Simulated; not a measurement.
Program: an electronic-structure code.

The input (input.yaml):

```yaml
crystal:
  lattice:
    - [5.254306, 0.0, 0.0]
    - [0.0, 5.254306, 0.0]
    - [0.0, 0.0, 5.254306]
  atoms:
    - { symbol: Zr, position: [0.03543802, 0.03180515, -0.05290035] }
    - { symbol: O, position: [0.3542288, 0.26777178, 0.35636268] }
    - { symbol: O, position: [0.58503335, 0.8109524, 0.79842693] }
    - { symbol: Zr, position: [0.51881536, 0.50588487, 0.01000162] }
    - { symbol: O, position: [0.74493699, 0.72704117, 0.31097401] }
    - { symbol: O, position: [0.30889738, 0.21707216, 0.82303541] }
    - { symbol: Zr, position: [0.44920154, -0.0581646, 0.48846644] }
    - { symbol: O, position: [0.79698171, 0.23216837, 0.69133275] }
    - { symbol: O, position: [0.27371374, 0.7269773, 0.19242019] }
    - { symbol: Zr, position: [0.00263585, 0.50447208, 0.54422029] }
    - { symbol: O, position: [0.06942175, 0.84586105, 0.63184755] }
    - { symbol: O, position: [0.8320584, 0.26339772, 0.25382657] }
basis:
  ecutwfc: 420.0
kpoints:
  mp_grid: { grid: [2, 2, 2] }
hamiltonian:
  xc: pbe
  dispersion: d3bj
  pseudopotentials: { kind: paw, paw: { folder: soft_1 } }
scf:
  occupations: { method: fermi_dirac, width: 0.3 }
  lower_state_search: "off"
  max_iter: 87
md:
  timestep: 1
  n_steps: 25
  ensemble: nvt_langevin
  temperature: 2100.0
  initial_velocities: maxwell_boltzmann
  seed: 709034
  temperature_schedule: [{ n_steps: 500, end_temperature: 100.0 }]
```

Launched with:

```bash
$ dft run input.yaml --threads 1 --pin off --max-ram 3072MiB --backend cpu --events-out ev --progress --plain --runs-dir out
```

Task: Does this input run?

Result: The program refused the input.

```
Error: invalid value for `md.temperature_schedule`: takes 500 steps (the sum of its n_steps), more than the run's md.n_steps: 25 — raise that, or shorten the schedule
```

Time and hardware: the PBE-D3(BJ) dynamics run behind this (12 atoms in its input) lasted 0.06 s of wall time on one thread of Arm Neoverse V2, with a peak memory of 0.083 GiB. The host was shared, so the time is rough. The program was a development build.
